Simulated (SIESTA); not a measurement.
Runs of SIESTA 5.4.2 on MgTi. The structure is hexagonal, space group P-6m2 (No. 187). Conventional cell: a = 2.894 Å, b = 2.894 Å, c = 5.259 Å, α = 90.00°, β = 90.00°, γ = 120.00°. Ti (site symmetry -6m2) is surrounded by 6 Ti at 2.89 Å and 6 Mg at 3.12 Å. Mg (site symmetry -6m2) is surrounded by 6 Mg at 2.89 Å and 6 Ti at 3.12 Å. The cell comes from a database or a generator and needn't be the stable form of this composition.

```tsv
potentials or basis	gap on the mesh (eV)	pressure (GPa)	relaxed volume (Å³/atom)
PseudoDojo 0.4 standard (PBE files), TZDP (energy shift 0.003 Ry; two zetas on semicore shells)	none	0.0	(b)
PseudoDojo 0.4 standard (PBE files), DZDP (energy shift 0.003 Ry; two zetas on semicore shells)	none	0.0	(a)
PseudoDojo 0.4 standard (PBE files), SZP (energy shift 0.003 Ry)	none	-0.1	20.24
PseudoDojo 0.4 standard (PBE files), DZP (energy shift 0.003 Ry; two zetas on semicore shells)	none	0.0	19.47
PseudoDojo 0.4 standard (PBE files), TZP (energy shift 0.003 Ry; two zetas on semicore shells)	none	0.0	19.44
```

Alike in all rows: task relaxation of cell and atoms; level PBE; no spin polarisation; cell relaxed; k mesh 6 × 6 × 3; smearing fermi-dirac 0.05 eV; grid cutoff 800 Ry; energy shift 0.003 Ry; the mesh is coarse, so values aren't converged.

Task: Estimate the missing entries.

Result: (a) 19.25; (b) 19.29.

Caveats: all runs use coarse meshes; the basis of atomic orbitals isn't converged, which shifts pressures, moduli and gaps.

A gap of «none» marks a metal or a gap under the smearing width.

Cost: 5 timed runs behind this (PBE cell relaxation; inputs of 2 atoms) needed 95 s to 4.7 min of wall time each (median 3.6 min), on one thread of Intel Xeon 6975P-C (Granite Rapids). Launch command of the longest: `siesta MgTi.fdf > MgTi.out 2>&1`. The hosts were shared with other jobs, which can slow a run.
